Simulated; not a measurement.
# Bi2Se3: a test of stability by relaxation

This session takes Bi2Se3 and sets out to break the symmetry and see whether a relaxation comes back and disturb the structure and relax it again.

Method: DFT PBEsol, scalar-relativistic, plane waves, PAW.

1 further run of the same task is left out (set aside as unsound or not needed).

## Step 1: The starting structure

The structure is trigonal, space group R-3m (No. 166). The conventional cell has a = 4.130 Å, b = 4.130 Å, c = 28.620 Å, α = 90.00°, β = 90.00°, γ = 120.00°. Around Bi (site symmetry 3m) lie 6 Se at 2.85 to 3.06 Å. Se (site symmetry -3m) has 6 Bi at 3.06 Å in its first shell of neighbours. Around Se (site symmetry 3m) lie 3 Bi at 2.85 Å.

Structure file:

```cif
data_structure
_symmetry_space_group_name_H-M 'R-3m:H'
_symmetry_Int_Tables_number 166
_cell_length_a 4.1303
_cell_length_b 4.1303
_cell_length_c 28.6197
_cell_angle_alpha 90.000
_cell_angle_beta 90.000
_cell_angle_gamma 120.000
_cell_volume 422.83
loop_
_atom_site_label
_atom_site_type_symbol
_atom_site_symmetry_multiplicity
_atom_site_Wyckoff_symbol
_atom_site_fract_x
_atom_site_fract_y
_atom_site_fract_z
_atom_site_occupancy
Bi1 Bi 6 c 0.66667 0.33333 0.73359 1
Se1 Se 3 a 0.00000 0.00000 0.00000 1
Se2 Se 6 c 0.33333 0.66667 0.87831 1
```

It is the result of an earlier relaxation at this level (volume 28.19 Å³/atom; gap on the mesh: 0.12 eV).

## Step 2: Zero of energy

The reference gives a free energy of -40758.5147 eV, pressure -0.02 GPa, largest force 0.003 eV/Å and gap on the mesh 0.12 eV. It was computed beforehand with the settings of the runs below.

## Step 3: Breaking the symmetry

Atom 1 moved 0.06 Å. Displacements in the unstrained cell, with the mean shift removed:

```tsv
atom	ux (Å)	uy (Å)	uz (Å)
Bi1	0.003	0.046	0.014
Bi2	-0.001	-0.011	-0.004
Se3	-0.001	-0.011	-0.004
Se4	-0.001	-0.011	-0.004
Se5	-0.001	-0.011	-0.004
```

## Step 4: The disturbed cell, one point

The input, input.yaml:

```yaml
crystal:
  lattice:
    - [2.0651704489, 1.1923267146, 9.5399067001]
    - [-2.0651704489, 1.1923267146, 9.5399067001]
    - [0.0, -2.3846534292, 9.5399067001]
  atoms:
    - { symbol: Bi, position: [0.4079042998, 0.4063949202, 0.3879563724] }
    - { symbol: Bi, position: [0.5978301329, 0.5982074777, 0.6028171147] }
    - { symbol: Se, position: [-0.0019114775, -0.0015341327, 0.0030755043] }
    - { symbol: Se, position: [0.2097276098, 0.2101049546, 0.2147145916] }
    - { symbol: Se, position: [0.7864494352, 0.78682678, 0.791436417] }
basis:
  ecutwfc: 420
kpoints:
  mp_grid: { grid: [12, 12, 12] }
hamiltonian:
  xc: pbesol
scf:
  occupations: { method: gaussian, width: 0.03 }
output:
  forces: true
  stress: true
  eigenvalues: true
```

Command:

```console
dft run input.yaml --threads 2 --pin off --max-ram 5120MiB --backend cpu --events-out ev --progress --plain --runs-dir out
```

Standard output, cut to the lines that bear on the results:

```text
Warning: RAYON_NUM_THREADS=2 ignored (pool sized by the plan → 2); use --threads N
[...]
Pseudopotentials: kind: paw
Pseudopotential: Bi, paw, valence charge 15, recommended cutoff 420 eV (normal), Bi.paw
Pseudopotential: Se, paw, valence charge 16, recommended cutoff 420 eV (normal), Se.paw
Functional definition: PBEsol
[...]
Crystal: 5 atoms, lattice volume = 140.944 Å³
Basis set: ecut = 420 eV, 2731 PW (Γ), FFT grids on a1−a3, a2−a3, a3, exchange–correlation on 60×60×144 points (8 copies of the dense FFT grid, shifted against one another)
Bands: 47, of which v1, the nominal top of the filled ones, is band 39 counted from 1 (38 counted from 0)
Symmetry: 1 space group operations
[...]
SCF converged after 8 iterations
Free energy (F): -40758.508294 eV
[...]
E sigma→0 (E₀):  -40758.508294 eV
Entropy (-TS):   -0.000000 eV (-0.000 meV/atom)
Fermi energy:    9.119805 eV
[...]
--- Forces (eV/Å), atoms counted from 1 ---
  atom   1  Bi    -0.01080626    -0.17630228    -0.16490845
  atom   2  Bi     0.00262775     0.03886575     0.03252068
  atom   3  Se     0.00119248     0.00961317     0.02939785
  atom   4  Se    -0.00213040    -0.03094316    -0.00438402
  atom   5  Se     0.00911643     0.15876654     0.10738165
[...]
--- Stress (GPa, compression-positive) ---
       -0.041607      -0.005422       0.011955
       -0.005422       0.198193       0.238196
        0.011955       0.238196       0.046608
  P = ⅓ Tr σ = 0.0677 GPa (0.677 kbar)
--- Band table (eV; the first three rows and the last of 868) ---
[...]
```

It took 78 s on 2 threads of AMD EPYC 9R45 (Zen 5), shared host; peak memory 3.4 GiB.

## Step 5: Changing settings: ecutrho_ratio 4, mp_grid.grid [4, 4, 4], occupations.method methfessel_paxton, occupations.width 0.15

input.yaml, as its differences from that of step 4:

```diff
@@ -13,4 +13,5 @@
   ecutwfc: 420
+  ecutrho_ratio: 4
 kpoints:
-  mp_grid: { grid: [12, 12, 12] }
+  mp_grid: { grid: [4, 4, 4] }
 hamiltonian:
@@ -18,6 +19,6 @@
 scf:
-  occupations: { method: gaussian, width: 0.03 }
+  occupations: { method: methfessel_paxton, width: 0.15 }
 output:
   forces: true
+  eigenvalues: true
   stress: true
-  eigenvalues: true
```

Command:

```console
dft run input.yaml --threads 2 --pin off --max-ram 5120MiB --backend cpu --events-out ev --progress --plain --runs-dir out
```

Standard output, cut to the lines that bear on the results:

```text
Warning: RAYON_NUM_THREADS=2 ignored (pool sized by the plan → 2); use --threads N
[...]
Pseudopotentials: kind: paw
Pseudopotential: Bi, paw, valence charge 15, recommended cutoff 420 eV (normal), Bi.paw
Pseudopotential: Se, paw, valence charge 16, recommended cutoff 420 eV (normal), Se.paw
Functional definition: PBEsol
[...]
Crystal: 5 atoms, lattice volume = 140.944 Å³
[...]
  atom   2  Bi     0.00295921     0.04373521     0.06935548
  atom   3  Se     0.00118174     0.00930082     0.02549087
  atom   4  Se    -0.00236785    -0.03459355    -0.00717935
  atom   5  Se     0.00913555     0.15975299     0.09323876
[...]
--- Stress (GPa, compression-positive) ---
       -0.105514      -0.005289       0.012086
       -0.005289       0.131281       0.243422
        0.012086       0.243422      -0.266690
  P = ⅓ Tr σ = -0.0803 GPa (-0.803 kbar)
--- Band table (eV; the first three rows and the last of 36) ---
[...]
```

Run time: 3.2 s. Hardware: 2 threads of AMD EPYC 9R45 (Zen 5), shared host; peak memory 0.51 GiB.

```tsv
run	ending	energy change	pressure (GPa)	gap (eV)	force (eV/Å)	cycles	time
step 4	converged	0	0.1	0.14	0.24	8	78 s
variant	converged	-3.6 meV/atom (σ→0)	-0.1	0.16	0.25	8	3.2 s
```

Changing the k-point mesh and smearing moves the energy by -3.6 meV/atom (σ→0 values). More than one kind of setting changed, and this run alone doesn't tell their shares apart. Cost: 3.2 s against 78 s. These settings are too coarse to quote as the system's properties.

(Continued in part 2 of 3.)
